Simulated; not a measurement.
# TiO2: P on a Ti site, part 2 of 4

What does P on a Ti site do to the electrons of TiO2 (Imma host)? The defect is relaxed in a supercell and its densities are compared with the perfect crystal's.

DFT PBE, scalar-relativistic, plane waves, PAW. Earlier steps stand in the parts before.

## (3) Relaxing the defect cell

Atoms within 3.2 Å of the site are nudged at random by about 0.03 Å, and the nearest get small starting moments, so that symmetry and spin can break.

Input file input.yaml:

```yaml
crystal:
  lattice:
    - [0.0, 0.0, 6.574804]
    - [5.94632, -6.574738, 0.0]
    - [5.94632, 6.574738, 0.0]
  atoms:
    - { symbol: P, position: [0.75398736, 0.6239238727, 0.3791693499], spin: 0.5 }
    - { symbol: Ti, position: [0.254755, 0.625, 0.875] }
    - { symbol: Ti, position: [0.254755, 0.125, 0.375] }
    - { symbol: Ti, position: [0.754755, 0.125, 0.875] }
    - { symbol: Ti, position: [0.245245, 0.875, 0.125] }
    - { symbol: Ti, position: [0.7437445001, 0.8765959636, 0.6269749488] }
    - { symbol: Ti, position: [0.7497605833, 0.3731774629, 0.1160164211] }
    - { symbol: Ti, position: [0.245245, 0.375, 0.625] }
    - { symbol: Ti, position: [0.75, 0.0, 0.25] }
    - { symbol: Ti, position: [0.25, 0.0, 0.75] }
    - { symbol: Ti, position: [0.25, 0.5, 0.25] }
    - { symbol: Ti, position: [0.75, 0.5, 0.75] }
    - { symbol: Ti, position: [0.25, 0.25, 0.0] }
    - { symbol: Ti, position: [0.75, 0.25, 0.5] }
    - { symbol: Ti, position: [0.75, 0.75, 0.0] }
    - { symbol: Ti, position: [0.25, 0.75, 0.5] }
    - { symbol: O, position: [0.054918, 0.999926, 0.249926] }
    - { symbol: O, position: [0.554918, 0.999926, 0.749926] }
    - { symbol: O, position: [0.551514512, 0.5019663392, 0.2520115699], spin: 0.5 }
    - { symbol: O, position: [0.054918, 0.499926, 0.749926] }
    - { symbol: O, position: [0.750384, 0.02745, 0.47255] }
    - { symbol: O, position: [0.250384, 0.02745, 0.97255] }
    - { symbol: O, position: [0.250384, 0.52745, 0.47255] }
    - { symbol: O, position: [0.750384, 0.52745, 0.97255] }
    - { symbol: O, position: [0.054919, 0.750074, 7.4e-05] }
    - { symbol: O, position: [0.5465584153, 0.7570454582, 0.4967011993], spin: 0.5 }
    - { symbol: O, position: [0.55492, 0.250074, 7.4e-05] }
    - { symbol: O, position: [0.05492, 0.250074, 0.500074] }
    - { symbol: O, position: [0.750383, 0.22255, 0.27745] }
    - { symbol: O, position: [0.250383, 0.22255, 0.77745] }
    - { symbol: O, position: [0.250382, 0.72255, 0.27745] }
    - { symbol: O, position: [0.750382, 0.72255, 0.77745] }
    - { symbol: O, position: [0.249617, 0.27745, 0.22255] }
    - { symbol: O, position: [0.749617, 0.27745, 0.72255] }
    - { symbol: O, position: [0.7530474788, 0.7800851793, 0.2250843491], spin: 0.5 }
    - { symbol: O, position: [0.249618, 0.77745, 0.72255] }
    - { symbol: O, position: [0.249616, 0.47255, 0.02745] }
    - { symbol: O, position: [0.7517730253, 0.4751038648, 0.5248910717], spin: 0.5 }
    - { symbol: O, position: [0.749616, 0.97255, 0.02745] }
    - { symbol: O, position: [0.249616, 0.97255, 0.52745] }
    - { symbol: O, position: [0.9425741736, 0.7525456407, 0.4965054416], spin: 0.5 }
    - { symbol: O, position: [0.44508, 0.749926, 0.999926] }
    - { symbol: O, position: [0.445081, 0.249926, 0.499926] }
    - { symbol: O, position: [0.945081, 0.249926, 0.999926] }
    - { symbol: O, position: [0.9401085891, 0.5026724378, 0.2518847728], spin: 0.5 }
    - { symbol: O, position: [0.445081, 0.500074, 0.750074] }
    - { symbol: O, position: [0.445082, 7.5e-05, 0.250074] }
    - { symbol: O, position: [0.945082, 7.5e-05, 0.750074] }
magnetization:
  spin_polarized: true
basis:
  ecutwfc: 420
  fft_grid_basis: typed
kpoints:
  mp_grid: { grid: [2, 2, 2] }
hamiltonian:
  xc: pbe
  pseudopotentials: { kind: paw }
scf:
  occupations: { method: gaussian, width: 0.05 }
output:
  forces: true
  stress: false
  eigenvalues: false
  bader: false
  write_density: false
  volumetric_format: npy
  populations: true
relax:
  adjacent_minimum: "off"
  max_steps: 30
  f_tol: 0.05
```

Run with:

```bash
$ dft run input.yaml --threads 4 --pin off --max-ram 10240MiB --backend cpu --events-out ev --progress --plain --runs-dir out
```

What it wrote:

```text
settings of this run that can trade accuracy for cost: output.eigenvalues: false. Do not mix this run's numbers with those of runs without the same settings; the input reference describes each key
Warning: RAYON_NUM_THREADS=4 ignored (pool sized by the plan → 4); use --threads N
Engine: dft, x86_64-unknown-linux-gnu
Pseudopotentials: kind: paw
Pseudopotential: P, paw, valence charge 5, recommended cutoff 420 eV (normal), P.paw
Pseudopotential: Ti, paw, valence charge 12, recommended cutoff 420 eV (normal), Ti.paw
Pseudopotential: O, paw, valence charge 6, recommended cutoff 420 eV (normal), O.paw
Functional definition: PBE
  parameter kappa = 0.804
  parameter beta = 0.06672455060314922
  exchange = pbe_x(kappa = kappa, mu = beta*pi^2/3)
  correlation = pbe_c(beta = beta)
Crystal: 48 atoms, lattice volume = 514.090 Å³
Basis set: ecut = 420 eV, 10071 PW (Γ), exchange–correlation on 90×120×120 points (8 copies of the dense FFT grid, shifted against one another)
Bands: 239, of which v1, the nominal top of the filled ones, is band 189 counted from 1 (188 counted from 0)
Symmetry: 1 space group operations
Space group: P1 (ITA 1), of the structure as read, at distance tolerance 8.0e-5 Å
Magnetic group: BNS 1.1 (UNI 1), of the structure as read, at distance tolerance 8.0e-5 Å
k-points: 8
Non-local potential: P, projectors of the file, l = 0: 2, l = 1: 2, l = 2: 2
Non-local potential: Ti, projectors of the file, l = 0: 3, l = 1: 2, l = 2: 3, l = 3: 1
Non-local potential: O, projectors of the file, l = 0: 2, l = 1: 2, l = 2: 1
PAW form: soft (Blöchl's): semilocal exchange-correlation on the pseudo side does not see the compensation charge
PAW one-centre angular grid: P, 110 points (default); XC on 64 Gauss nodes
PAW one-centre angular grid: Ti, 590 points (default); XC on 64 Gauss nodes
PAW one-centre angular grid: O, 110 points (default); XC on 64 Gauss nodes
Initial density: superposition of atomic densities (chi_scale 0.1, normalization cell, long waves kept (reshape's long-wave potential 0.33 eV rms))
Starting moments: Σ|m| = 3.5 μB on 7 of 48 sites
Initial wavefunctions: pseudopotential atomic-orbital guess
Functional: x = pbe(κ = 0.804, μ = 0.2195149727645171), c = pbe(β = 0.06672455060314922)
SCF iter   1: F=—  HF=-56472.299200 eV  |F-HF|=—  |Δ(HF+E_count)|=         —  Δρ=4.47e-2 (↑4.47e-2 ↓3.75e-2)  dr2=7.98e1  dr2_m=5.66e-1  M=0.122 μB ∫|m|=2.071 μB  β_m=0.30  ethr=3.10e-3  ⟨swp⟩=5.0  Hψ=14192  notcnv=0  defer=17
Mixer restart at iter 1: flushing history
preconditioner: auto → Kerker (q_TF=auto, 2.591 Å⁻¹)  [metal: Δε(μ)=0.019 eV  Ē_g=9.409 eV  σ=0.050 eV  W_gap=0.21  n_scr=156 (ndim 8)  ℏωp=26.3 eV  f_vac=0.000  D(μ)=20.75/eV (n_scr^D=168)]
spin=Collinear: Kerker preconditioning applied to the charge; magnetization (m = ρ↑ − ρ↓) channel mixes plain (no charge-response kernel on spin).
SCF iter   2: F=—  HF=-56464.900759 eV  |F-HF|=—  |Δ(HF+E_count)|=    7.40e0  Δρ=2.84e-2 (↑2.84e-2 ↓2.48e-2)  dr2=3.85e1  dr2_m=4.14e-1  M=-0.018 μB ∫|m|=1.463 μB  β_m=0.51  ethr=3.10e-3  ⟨swp⟩=2.4  Hψ=5722  notcnv=0  defer=665
SCF iter   3: F=—  HF=-56466.948948 eV  |F-HF|=—  |Δ(HF+E_count)|=    2.05e0  Δρ=1.83e-2 (↑1.62e-2 ↓1.83e-2)  dr2=1.09e1  dr2_m=1.05e-1  M=-0.041 μB ∫|m|=0.589 μB  β_m=0.53  ethr=3.10e-3  ⟨swp⟩=2.2  Hψ=6108  notcnv=0  defer=648
SCF iter   4: F=—  HF=-56467.709148 eV  |F-HF|=—  |Δ(HF+E_count)|=   7.60e-1  Δρ=9.13e-3 (↑8.18e-3 ↓9.13e-3)  dr2=1.56e0  dr2_m=2.06e-2  M=0.017 μB ∫|m|=0.282 μB  β_m=0.54  ethr=2.88e-3  ⟨swp⟩=2.6  Hψ=6440  notcnv=0  defer=649
SCF iter   5: F=—  HF=-56467.794644 eV  |F-HF|=—  |Δ(HF+E_count)|=   8.55e-2  Δρ=3.99e-3 (↑3.83e-3 ↓3.99e-3)  dr2=3.52e-1  dr2_m=3.71e-3  M=-0.012 μB ∫|m|=0.149 μB  β_m=0.63  ethr=4.14e-4  ⟨swp⟩=2.8  Hψ=7141  notcnv=0  defer=671
SCF iter   6: F=—  HF=-56467.882589 eV  |F-HF|=—  |Δ(HF+E_count)|=   8.79e-2  Δρ=1.82e-3 (↑1.76e-3 ↓1.82e-3)  dr2=1.53e-1  dr2_m=3.27e-4  M=-0.019 μB ∫|m|=0.061 μB  β_m=0.70  ethr=9.34e-5  ⟨swp⟩=2.1  Hψ=5507  notcnv=0  defer=671
SCF iter   7: F=—  HF=-56467.892371 eV  |F-HF|=—  |Δ(HF+E_count)|=         —  Δρ=1.32e-3 (↑1.22e-3 ↓1.32e-3)  dr2=6.97e-2  dr2_m=2.04e-4  M=-0.016 μB ∫|m|=0.024 μB  β_m=0.70  ethr=4.06e-5  ⟨swp⟩=2.0  Hψ=5506  notcnv=0  defer=671
Mixer restart at iter 7: flushing history
SCF iter   8: F=—  HF=-56467.899397 eV  |F-HF|=—  |Δ(HF+E_count)|=   7.03e-3  Δρ=9.89e-4 (↑9.80e-4 ↓9.89e-4)  dr2=4.62e-2  dr2_m=3.83e-5  M=-0.011 μB ∫|m|=0.016 μB  β_m=0.64  ethr=1.85e-5  ⟨swp⟩=2.0  Hψ=5747  notcnv=0  defer=676
SCF iter   9: F=—  HF=-56467.890110 eV  |F-HF|=—  |Δ(HF+E_count)|=   9.29e-3  Δρ=5.26e-4 (↑5.26e-4 ↓5.21e-4)  dr2=2.79e-2  dr2_m=1.64e-5  M=-0.009 μB ∫|m|=0.012 μB  β_m=0.80  ethr=1.22e-5  ⟨swp⟩=2.0  Hψ=5296  notcnv=0  defer=679
SCF iter  10: F=—  HF=-56467.888101 eV  |F-HF|=—  |Δ(HF+E_count)|=   2.01e-3  Δρ=4.82e-4 (↑4.53e-4 ↓4.82e-4)  dr2=1.14e-2  dr2_m=7.53e-6  M=-0.005 μB ∫|m|=0.007 μB  β_m=0.68  ethr=7.39e-6  ⟨swp⟩=1.9  Hψ=4852  notcnv=0  defer=680
SCF iter  11: F=—  HF=-56467.887245 eV  |F-HF|=—  |Δ(HF+E_count)|=   8.56e-4  Δρ=1.89e-4 (↑1.85e-4 ↓1.89e-4)  dr2=2.12e-3  dr2_m=2.92e-7  M=-0.001 μB ∫|m|=0.001 μB  β_m=0.65  ethr=3.02e-6  ⟨swp⟩=2.0  Hψ=5498  notcnv=0  defer=682
SCF iter  12: F=—  HF=-56467.886955 eV  |F-HF|=—  |Δ(HF+E_count)|=   2.90e-4  Δρ=9.53e-5 (↑9.53e-5 ↓9.53e-5)  dr2=3.95e-4  dr2_m=2.08e-7  M=0.001 μB ∫|m|=0.001 μB  β_m=0.63  ethr=5.63e-7  ⟨swp⟩=2.0  Hψ=5292  notcnv=0  defer=682
SCF iter  13: F=—  HF=-56467.886929 eV  |F-HF|=—  |Δ(HF+E_count)|=   2.58e-5  Δρ=4.54e-5 (↑4.33e-5 ↓4.54e-5)  dr2=8.34e-5  dr2_m=8.81e-8  M=0.001 μB ∫|m|=0.001 μB  β_m=0.78  ethr=1.05e-7  ⟨swp⟩=2.0  Hψ=5354  notcnv=0  defer=682
SCF iter  14: F=-56467.886941 eV  HF=-56467.886953 eV  |F-HF|=1.18e-5  |Δ(HF+E_count)|=   2.39e-5  Δρ=2.61e-5 (↑2.60e-5 ↓2.61e-5)  dr2=2.46e-5  dr2_m=6.86e-9  M=0.001 μB ∫|m|=0.001 μB  ethr=1.66e-8  ⟨swp⟩=3.0  Hψ=12597  notcnv=0
WARN: the starting moments were not kept: the SCF closed with an absolute magnetisation of 6.3e-4 μB, where they sum to 3.5 μB in size (7 sites). That is at most 0.1 of that sum. Measured as dr2_m measures the in/out step, that magnetisation stands 2.5e-8 eV from none, at or under the dr2_threshold of 6.3e-5 eV: it is no larger than a step whose dr2_m would equal this threshold. The system may hold no moment; this SCF shows only that its start led to no more than that. To try another start: raise the starting moments (crystal.atoms[].spin, magnetization.per_species, magnetization.initial_magnetization, or on a non-collinear deck that types none of these the spinor_matrix: blocks that start its atoms; where the total moment is fixed, keep their sum and leave initial_magnetization as it is; typed ones take the place of any that the run laid by itself, positive ones on a crystal's lanthanoids without a Hubbard term where scf.initial_density.shell_occupations: [] is typed) or, if the notice of its spin-set hold's release reads "site moments contracting" or "site moments show no strong build", lengthen the hold (scf.mixing.spin_hold: { on: { confirm: 4 } }). Each may lead to a state that holds a moment. A second SCF, from the converged charge density, with the starting moments and any scf.initial_density.shell_occupations laid on it anew, would have followed, and was not run: the deck does not ask for one (magnetization.retry_lost_moments is false, the default). To let it run, set magnetization.retry_lost_moments: true and run the deck again, where that key's refused combinations let it; where memory then withholds it, that run's warning says so.
SCF 1 converged in 14 iterations: F = -56467.886941 eV  dr2 = 2.46e-5
relax step   1: F+E_penalty+E_count = -56467.88694149 eV  Δ(F+E_penalty+E_count) = +0.000e0 eV  max|allowed force component| = 1.708e0 eV/Å  Δτ_max = 0.0000 Å  (14 SCF iters, dr2 threshold 6.25e-5 eV, accepted)
[... from here on, the SCF cycles and remarks between the steps are left out ...]
relax step   2: F+E_penalty+E_count = -56468.44462261 eV  Δ(F+E_penalty+E_count) = -5.577e-1 eV  max|allowed force component| = 1.393e0 eV/Å  Δτ_max = 0.0948 Å  (7 SCF iters, dr2 threshold 1.00e-4 eV, accepted)
relax step   3: F+E_penalty+E_count = -56469.29811136 eV  Δ(F+E_penalty+E_count) = -8.535e-1 eV  max|allowed force component| = 5.990e-1 eV/Å  Δτ_max = 0.1977 Å  (28 SCF iters, dr2 threshold 1.00e-4 eV, accepted)
relax step   4: F+E_penalty+E_count = -56469.38384983 eV  Δ(F+E_penalty+E_count) = -8.574e-2 eV  max|allowed force component| = 2.694e-1 eV/Å  Δτ_max = 0.0433 Å  (22 SCF iters, accepted)
relax step   5: F+E_penalty+E_count = -56469.39747254 eV  Δ(F+E_penalty+E_count) = -1.362e-2 eV  max|allowed force component| = 1.378e-1 eV/Å  Δτ_max = 0.0236 Å  (33 SCF iters, accepted)
relax step   6: F+E_penalty+E_count = -56469.40859141 eV  Δ(F+E_penalty+E_count) = -1.112e-2 eV  max|allowed force component| = 1.453e-1 eV/Å  Δτ_max = 0.0335 Å  (21 SCF iters, accepted)
relax step   7: F+E_penalty+E_count = -56469.08112155 eV  Δ(F+E_penalty+E_count) = +3.275e-1 eV  max|allowed force component| = 1.055e0 eV/Å  Δτ_max = 0.1968 Å  (27 SCF iters, rejected (line search))
relax step   8: F+E_penalty+E_count = -56469.46212259 eV  Δ(F+E_penalty+E_count) = -5.353e-2 eV  max|allowed force component| = 3.709e-1 eV/Å  Δτ_max = 0.0984 Å  (22 SCF iters, accepted)
relax step   9: F+E_penalty+E_count = -56469.46799411 eV  Δ(F+E_penalty+E_count) = -5.872e-3 eV  max|allowed force component| = 4.387e-1 eV/Å  Δτ_max = 0.0345 Å  (22 SCF iters, accepted)
relax step  10: F+E_penalty+E_count = -56469.59199391 eV  Δ(F+E_penalty+E_count) = -1.240e-1 eV  max|allowed force component| = 5.557e-1 eV/Å  Δτ_max = 0.1261 Å  (41 SCF iters, accepted)
relax step  11: F+E_penalty+E_count = -56469.59536047 eV  Δ(F+E_penalty+E_count) = -3.367e-3 eV  max|allowed force component| = 5.954e-1 eV/Å  Δτ_max = 0.0751 Å  (30 SCF iters, accepted)
relax step  12: F+E_penalty+E_count = -56469.66430968 eV  Δ(F+E_penalty+E_count) = -6.895e-2 eV  max|allowed force component| = 2.798e-1 eV/Å  Δτ_max = 0.0741 Å  (21 SCF iters, accepted)
relax step  13: F+E_penalty+E_count = -56469.68033281 eV  Δ(F+E_penalty+E_count) = -1.602e-2 eV  max|allowed force component| = 8.270e-2 eV/Å  Δτ_max = 0.0410 Å  (27 SCF iters, accepted)
relax step  14: F+E_penalty+E_count = -56469.68174525 eV  Δ(F+E_penalty+E_count) = -1.412e-3 eV  max|allowed force component| = 6.453e-2 eV/Å  Δτ_max = 0.0089 Å  (20 SCF iters, accepted)
relax step  15: F+E_penalty+E_count = -56469.68317448 eV  Δ(F+E_penalty+E_count) = -1.429e-3 eV  max|allowed force component| = 5.044e-2 eV/Å  Δτ_max = 0.0414 Å  (24 SCF iters, accepted)
relax step  16: F+E_penalty+E_count = -56469.68255818 eV  Δ(F+E_penalty+E_count) = +6.163e-4 eV  max|allowed force component| = 6.694e-2 eV/Å  Δτ_max = 0.0681 Å  (24 SCF iters, rejected (line search))
relax step  17: F+E_penalty+E_count = -56469.68600221 eV  Δ(F+E_penalty+E_count) = -2.828e-3 eV  max|allowed force component| = 2.679e-2 eV/Å  Δτ_max = 0.0340 Å  (21 SCF iters, accepted)
relax step  18: F+E_penalty+E_count = -56469.68229714 eV  Δ(F+E_penalty+E_count) = +3.705e-3 eV  max|allowed force component| = 8.833e-2 eV/Å  Δτ_max = 0.0729 Å  (24 SCF iters, rejected (line search))
SCF iter   1: F=—  HF=-56469.697518 eV  |F-HF|=—  |Δ(HF+E_count)|=         —  Δρ=1.78e-3 (↑1.77e-3 ↓1.78e-3)  dr2=4.08e-2  dr2_m=5.54e-5  M=-0.000 μB ∫|m|=0.003 μB  β_m=0.65  ethr=1.05e-4  ⟨swp⟩=3.8  Hψ=7920  notcnv=0  defer=564
preconditioner: auto → Kerker (q_TF=auto, 2.386 Å⁻¹)  [metal: Δε(μ)=0.032 eV  Ē_g=9.683 eV  σ=0.050 eV  W_gap=0.34  n_scr=128 (ndim 8)  ℏωp=26.3 eV  f_vac=0.025  D(μ)=15.83/eV (n_scr^D=112)]
spin=Collinear: Kerker preconditioning applied to the charge; magnetization (m = ρ↑ − ρ↓) channel mixes plain (no charge-response kernel on spin).
Step cancelled. What follows is not a result of the run: it is the report of the last solve that finished, which converged after 24 SCF iterations.
Magnetization: -0.0001 μB (188.4999 up, 188.5001 down)
Absolute magnetization: 0.0003 μB (∫|ρ↑−ρ↓|, with the PAW one-centre terms)
Spin contamination: 0.0000 ħ² per cell (⟨S²⟩ above its minimum at these occupations)
Per-site moments (μB) at R_I (Å): [(-1.1956480503634018e-6, 0.6622334231488379), (4.8473771557757625e-6, 0.7934253633719879), (4.833664537156063e-6, 0.8063067127379179), (-5.214557527197462e-5, 0.7922159677056896), (4.689801998535786e-6, 0.7778493268754478), (-2.6378369015136238e-5, 0.7747560170971913), (-3.070731752953963e-5, 0.7750055121500001), (3.852321838503107e-6, 0.7772895671547381), (-1.0125632530510279e-6, 0.7603072880130552), (2.969781251540833e-6, 0.7996866764098874), (1.2210353684932016e-5, 0.7922274518806397), (-1.3102689695383955e-6, 0.7773703021180343), (2.2852652967248216e-6, 0.8001569159140884), (-1.4389739444195172e-6, 0.7754022848158441), (-1.0136590619744379e-6, 0.7574673626353566), (1.265401279952604e-5, 0.8010879787794194), (-2.1081986689455882e-7, 0.792501019636226), (1.7927245880135924e-6, 0.7984232299654953), (-1.240501810015045e-7, 0.7128933323942558), (-3.1076615798434525e-7, 0.7772895671547381), (3.280838892377631e-7, 0.7754022848158441), (-1.0646361265687247e-6, 0.8023333496494819), (-9.008648035940044e-7, 0.7937610328219562), (3.6192220643713206e-7, 0.7773703021180343), (-2.2456451011205684e-7, 0.7934253633719879), (-1.988681756575234e-7, 0.7204034868494402), (1.77654783619031e-6, 0.7984038336996934), (-2.87093317444597e-7, 0.7826827454025107), (8.577227536340818e-7, 0.7842071116434253), (-1.0225428305755425e-6, 0.7996866764098874), (-8.274850405622417e-7, 0.7922274518806397), (7.565097658006307e-7, 0.7827168167392651), (-7.889995488110222e-7, 0.8037251221100032), (7.36858409965503e-7, 0.7990468117805135), (1.5803322035843586e-7, 0.7574673626353566), (-7.850354837253814e-7, 0.8064699039952382), (-6.487449677502529e-7, 0.8001569159140884), (-2.004531316904911e-8, 0.6622334231488379), (1.1523064530071123e-6, 0.7922159677056896), (-6.437155639913719e-7, 0.8027397373796579), (8.422427799802443e-8, 0.6936342146760757), (-3.977944931013894e-7, 0.7845120912502807), (-1.731446423055302e-7, 0.7859214341416775), (1.5426254701236225e-6, 0.7750055121500001), (2.1229185259779554e-7, 0.6946831251625947), (-1.585047571005427e-7, 0.7791452600304044), (-3.8928333809547124e-7, 0.7778493268754478), (1.2994866428978196e-6, 0.7747560170971913)]
Free energy (F): -56469.682297 eV
Harris-Foulkes:  -56469.682297 eV  (|F-HF|=1.25e-9)
Internal energy: -56469.663858 eV  (E = F + TS)
E sigma→0 (E₀):  -56469.673078 eV
Entropy (-TS):   -0.018439 eV (-0.384 meV/atom)
Fermi energy:    10.564384 eV
--- Per-component energies (eV) ---
  E_band       = -3109.603688
  E_kinetic    = 9758.532555
  E_local      = -24637.159146  (includes V_loc(G=0)·N_el)
  E_nonlocal   = 1603.873736
  E_hartree    = 9366.986127
  E_xc         = -3899.071289
  E_vxc        = -4922.034494  (∫ρ·V_xc dr)
  E_paw        = -21299.731364  (= ΣΔE_a)
  E_vpaw       = -3646.869399  (= ΣTr[D̂ρ^β])
  E_aug_tail   = 0.080539  (compensation charges beyond the density's cutoff)
  E_ewald      = -27363.175017
  E_smearing   = -0.018439  (= −TS)
  E_closure    = -0.000000  (closes the sum)
  Σ components = -56469.682297   (vs F -56469.682297, Δ=0.00e0)
--- Forces (eV/Å), atoms counted from 1 ---
  atom   1  P      0.04151228    -0.05576748     0.02153223
  atom   2  Ti    -0.08832536     0.01226788     0.02007765
  atom   3  Ti     0.06327245     0.00671295    -0.00791117
  atom   4  Ti     0.01023013    -0.01632183     0.01660348
  atom   5  Ti    -0.02151081     0.00367002    -0.06799005
  atom   6  Ti     0.01843917    -0.02901507     0.00032285
  atom   7  Ti    -0.02101371    -0.02464536    -0.00142295
  atom   8  Ti    -0.01330358    -0.01471718     0.02047399
  atom   9  Ti     0.00421764    -0.00624274    -0.04176679
  atom  10  Ti    -0.00385944     0.00755800    -0.00158768
  atom  11  Ti     0.00490156     0.00860853     0.00046369
  atom  12  Ti     0.01856466    -0.00075064     0.03279756
  atom  13  Ti    -0.05863640     0.01521195     0.00685933
  atom  14  Ti    -0.00873233     0.00256268     0.02783867
  atom  15  Ti    -0.00235236    -0.00896592    -0.05582986
  atom  16  Ti    -0.04246867     0.00084203    -0.01036678
  atom  17  O     -0.00142176    -0.00283132     0.06766325
  atom  18  O     -0.00602018     0.00202832     0.00034693
  atom  19  O     -0.00313314     0.00113221    -0.00853957
  atom  20  O      0.01753862    -0.00343487     0.00701960
  atom  21  O     -0.01055115     0.00622830    -0.00619357
  atom  22  O      0.01409954     0.02956678    -0.00362254
  atom  23  O      0.00627661     0.01847051    -0.00683966
  atom  24  O      0.01296798     0.00474215    -0.00671468
  atom  25  O      0.00494858    -0.00543472     0.05113279
  atom  26  O     -0.02070721    -0.00931368     0.03626135
  atom  27  O      0.01032936     0.00144769    -0.00341554
  atom  28  O     -0.00302963    -0.00127661     0.00999675
  atom  29  O     -0.00059778     0.03304349    -0.00130441
  atom  30  O      0.01768531    -0.03314893    -0.00283005
  atom  31  O      0.00957140    -0.01187917    -0.00777803
  atom  32  O      0.00618085     0.03135492    -0.00569415
  atom  33  O      0.00563649     0.02773329     0.00005123
  atom  34  O     -0.00787909    -0.00355377    -0.00533824
  atom  35  O     -0.00203580    -0.01382834    -0.00097495
  atom  36  O      0.01793431     0.03064868    -0.00159479
  atom  37  O      0.02052230    -0.04450948    -0.00140478
  atom  38  O     -0.00824678     0.06219090    -0.00427736
  atom  39  O     -0.00909227     0.02423433    -0.00235062
  atom  40  O      0.00082998    -0.03732960     0.00100348
  atom  41  O     -0.02337114     0.00206084    -0.01007382
  atom  42  O     -0.03626598    -0.00085870     0.00934062
  atom  43  O     -0.01144014    -0.00300356    -0.03221248
  atom  44  O     -0.00982868     0.00319913    -0.00033538
  atom  45  O      0.02501727    -0.00888960    -0.01943411
  atom  46  O      0.01264032    -0.00265016    -0.03709728
  atom  47  O      0.06852290    -0.00329619     0.02659155
  atom  48  O      0.00200661     0.00615130    -0.00148161
  max |Σ_I F_I| component: 2.29e-5 eV/Å
End of that report.
Error: SIGTERM received: cancelled by the caller after 1 completed SCF iterations
```

Wall time 41 min (4 threads of AMD EPYC 7R43 (Zen 3), shared host).

| step | energy from step 1 (eV) | largest force component (eV/Å) |
| --- | --- | --- |
| 1 | 0.000 | 1.708 |
| 2 | -0.558 | 1.393 |
| 3 | -1.411 | 0.599 |
| 4 | -1.497 | 0.269 |
| 5 | -1.511 | 0.138 |
| 6 | -1.522 | 0.145 |
| 7 | -1.194 | 1.055 |
| 8 | -1.575 | 0.371 |
| 9 | -1.581 | 0.439 |
| 10 | -1.705 | 0.556 |
| 11 | -1.708 | 0.595 |
| 12 | -1.777 | 0.280 |
| 13 | -1.793 | 0.083 |
| 14 | -1.795 | 0.065 |
| 15 | -1.796 | 0.050 |
| 16 | -1.796 | 0.067 |
| 17 | -1.799 | 0.027 |
| 18 | -1.795 | 0.088 |


[end of part 2 of 4]
